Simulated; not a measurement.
# CHAlGe (triplet): from a generated start to a stationary point

Where does this start of CHAlGe (triplet) end when it is relaxed?

Computed with an electronic-structure code, Gaussian basis. Level: UKS PBE0/def2-TZVP.

### Step 1. Starting geometry

4 atoms, charge 0, spin multiplicity 3.

Atoms are counted from 1 here; the program's logs count them from 0.

Bond lengths: Al1–C2 1.932 Å, Al1–Ge3 2.513 Å, C2–Ge3 1.881 Å, C2–H4 1.088 Å. Angles: C2–Al1–Ge3 47.9°, Al1–C2–Ge3 82.4°, Al1–C2–H4 137.3°, Ge3–C2–H4 140.3°, Al1–Ge3–C2 49.7°.

The start was built by rule and, where that kept it together, relaxed with GFN2-xTB. Sticks and bond lists go by distance. No spin-orbit coupling is included. 

### Step 2. The run

in.yaml

```yaml
crystal:
  periodic: [false, false, false]
  atoms:
    - {symbol: Al, position_ang: [-1.769832, -0.176837, -0.002192]}
    - {symbol: C, position_ang: [-0.475888, 1.258160, 0.010770]}
    - {symbol: Ge, position_ang: [0.742860, -0.174897, -0.001247]}
    - {symbol: H, position_ang: [-0.488950, 2.345838, 0.020228]}
basis:
  gaussian: {orbitals: def2-TZVP}
magnetization: {spin_polarized: true, initial_magnetization: 2}
hamiltonian: {xc: pbe0}
relax: {f_tol: 0.004, max_steps: 80}
```

Started as:

```
$ dft run in.yaml --threads 1 --pin off --events-out ev --progress --plain --max-ram 2176MiB
```

Standard output:

```text
Functional definition: PBE0
  name "PBE0"
  cite "Adamo & Barone, J. Chem. Phys. 110, 6158 (1999) doi:10.1063/1.478522"
  cite "Perdew, Burke & Ernzerhof, Phys. Rev. Lett. 77, 3865 (1996) doi:10.1103/PhysRevLett.77.3865"
  parent pbe
  parameter a = 0.25
  parameter kappa = 0.804
  parameter beta = 0.06672455060314922
  exchange = (1 - a)*pbe_x(kappa = kappa, mu = beta*pi^2/3) + a*exact_x
  correlation = pbe_c(beta = beta)
904 factors; their error is unknown
mean field evaluation 1: about -64141.1396 eV, gradient 5.0e1 eV
mean field evaluation 2: about -64086.7491 eV, gradient 8.5e1 eV
mean field evaluation 4: about -64154.0940 eV, gradient 5.0e0 eV
mean field evaluation 8: about -64154.2729 eV, gradient 9.9e-2 eV
mean field evaluation 16: about -64154.5552 eV, gradient 1.2e-3 eV
mean field -64154.55519915 eV, -2357.6364180493 hartree, gradient 3.7e-5 eV, S^2 2.009049; 1 other end points of the search recorded, 0 dependent functions left out
the calculation of the forces begins
reference -64154.55522274 eV, -2357.6364189163 hartree; 27, 25 occupied and 95, 97 virtual orbitals, 904 factors
relax step   1: F+E_penalty+E_count = -64154.55519915 eV  Δ(F+E_penalty+E_count) = +0.000e0 eV  max|allowed force component| = 7.164e-1 eV/Å  Δτ_max = 0.0000 Å  (49 SCF iters, accepted)
these checks for a lower state are left out or cut short: starts, cluster_reference, orbital_swaps, neighbouring_geometries, increment
904 factors; their error is unknown
mean field evaluation 32: about -64154.5688 eV, gradient 1.0e-3 eV
mean field -64154.56881182 eV, -2357.6369183057 hartree, gradient 1.1e-5 eV, S^2 2.008848; 0 other end points of the search recorded, 0 dependent functions left out
the calculation of the forces begins
reference -64154.56883545 eV, -2357.6369191743 hartree; 27, 25 occupied and 95, 97 virtual orbitals, 904 factors
relax step   2: F+E_penalty+E_count = -64154.56881182 eV  Δ(F+E_penalty+E_count) = -1.361e-2 eV  max|allowed force component| = 3.303e-1 eV/Å  Δτ_max = 0.0132 Å  (46 SCF iters, accepted)
these checks for a lower state are left out or cut short: starts, cluster_reference, orbital_swaps, neighbouring_geometries, increment
904 factors; their error is unknown
mean field -64154.57283202 eV, -2357.6370660455 hartree, gradient 9.6e-6 eV, S^2 2.008665; 0 other end points of the search recorded, 0 dependent functions left out
the calculation of the forces begins
reference -64154.57285572 eV, -2357.6370669163 hartree; 27, 25 occupied and 95, 97 virtual orbitals, 904 factors
relax step   3: F+E_penalty+E_count = -64154.57283202 eV  Δ(F+E_penalty+E_count) = -4.020e-3 eV  max|allowed force component| = 2.825e-2 eV/Å  Δτ_max = 0.0161 Å  (47 SCF iters, accepted)
these checks for a lower state are left out or cut short: starts, cluster_reference, orbital_swaps, neighbouring_geometries, increment
904 factors; their error is unknown
mean field -64154.57292187 eV, -2357.6370693472 hartree, gradient 1.8e-5 eV, S^2 2.008667; 0 other end points of the search recorded, 0 dependent functions left out
the calculation of the forces begins
reference -64154.57294557 eV, -2357.6370702183 hartree; 27, 25 occupied and 95, 97 virtual orbitals, 904 factors
relax step   4: F+E_penalty+E_count = -64154.57292187 eV  Δ(F+E_penalty+E_count) = -8.984e-5 eV  max|allowed force component| = 1.355e-2 eV/Å  Δτ_max = 0.0022 Å  (36 SCF iters, accepted)
these checks for a lower state are left out or cut short: starts, cluster_reference, orbital_swaps, neighbouring_geometries, increment
904 factors; their error is unknown
mean field -64154.57295432 eV, -2357.6370705400 hartree, gradient 9.4e-6 eV, S^2 2.008667; 0 other end points of the search recorded, 0 dependent functions left out
the calculation of the forces begins
reference -64154.57297803 eV, -2357.6370714113 hartree; 27, 25 occupied and 95, 97 virtual orbitals, 904 factors
relax step   5: F+E_penalty+E_count = -64154.57295432 eV  Δ(F+E_penalty+E_count) = -3.246e-5 eV  max|allowed force component| = 1.077e-2 eV/Å  Δτ_max = 0.0025 Å  (37 SCF iters, accepted)
these checks for a lower state are left out or cut short: starts, cluster_reference, orbital_swaps, neighbouring_geometries, increment
904 factors; their error is unknown
mean field -64154.57295603 eV, -2357.6370706029 hartree, gradient 4.9e-5 eV, S^2 2.008667; 0 other end points of the search recorded, 0 dependent functions left out
the calculation of the forces begins
reference -64154.57297974 eV, -2357.6370714742 hartree; 27, 25 occupied and 95, 97 virtual orbitals, 904 factors
relax step   6: F+E_penalty+E_count = -64154.57295603 eV  Δ(F+E_penalty+E_count) = -1.711e-6 eV  max|allowed force component| = 4.701e-4 eV/Å  Δτ_max = 0.0002 Å  (31 SCF iters, accepted)
904 factors; their error is unknown
mean field evaluation 64: about -64154.5730 eV, gradient 4.9e-5 eV
mean field -64154.57295603 eV, -2357.6370706029 hartree, gradient 4.9e-5 eV, S^2 2.008667; 3 other end points of the search recorded, 0 dependent functions left out
the calculation of the forces begins
reference -64154.57297974 eV, -2357.6370714742 hartree; 27, 25 occupied and 95, 97 virtual orbitals, 904 factors
Total energy: -64154.57297974 eV, -2357.6370714742 hartree
Atom 0 at    -1.773337    -0.145848    -0.001924 Å, force     0.000470     0.000195     0.000002 eV/Å
Atom 1 at    -0.457090     1.237881     0.010600 Å, force    -0.000326     0.000143     0.000001 eV/Å
Atom 2 at     0.748966    -0.163097    -0.001142 Å, force    -0.000137    -0.000181    -0.000002 eV/Å
Atom 3 at    -0.510350     2.323328     0.020024 Å, force    -0.000008    -0.000157    -0.000001 eV/Å
Dipole moment:    -0.214834    -0.022896    -0.000279 e Å
```

Wall time 53 s (1 thread of Arm Neoverse V1, shared host); peak memory 0.3 GiB.

Energy and force along the way:

| step | energy from step 1 (eV) | largest force component (eV/Å) |
| --- | --- | --- |
| 1 | 0.0000 | 0.7164 |
| 2 | -0.0136 | 0.3303 |
| 3 | -0.0176 | 0.0283 |
| 4 | -0.0177 | 0.0135 |
| 5 | -0.0178 | 0.0108 |
| 6 | -0.0178 | 0.0005 |

Bond lengths before and after, largest changes first:

| bond | before (Å) | after (Å) | change (Å) |
| --- | --- | --- | --- |
| C2–Ge3 | 1.881 | 1.849 | -0.033 |
| Al1–C2 | 1.932 | 1.910 | -0.022 |
| Al1–Ge3 | 2.513 | 2.522 | +0.010 |
| C2–H4 | 1.088 | 1.087 | -0.001 |

Mulliken charges at the end point, from the report:

| atom | value (e) |
| --- | --- |
| Al1 | 0.16 |
| C2 | -0.34 |
| Ge3 | 0.03 |
| H4 | 0.15 |

At the end: Bond lengths: Al1–C2 1.910 Å, Al1–Ge3 2.522 Å, C2–Ge3 1.849 Å, C2–H4 1.087 Å. Angles: C2–Al1–Ge3 46.8°, Al1–C2–Ge3 84.3°, Al1–C2–H4 133.6°, Ge3–C2–H4 142.1°, Al1–Ge3–C2 48.9°.

### Step 3. What came out

```
                  quantity           value
                     steps               6
             energy gained        0.018 eV
shift from the start (rms)         0.027 Å
              total energy  -64154.5730 eV
             dipole moment          1.04 D
                      ⟨S²⟩           2.009
```

In words: The bonds of the start are those of the end. C2–Ge3 went from 1.881 to 1.849 Å. No vibrations were run, so this is a stationary point, not a proven minimum, and this spin need not be the ground state's.
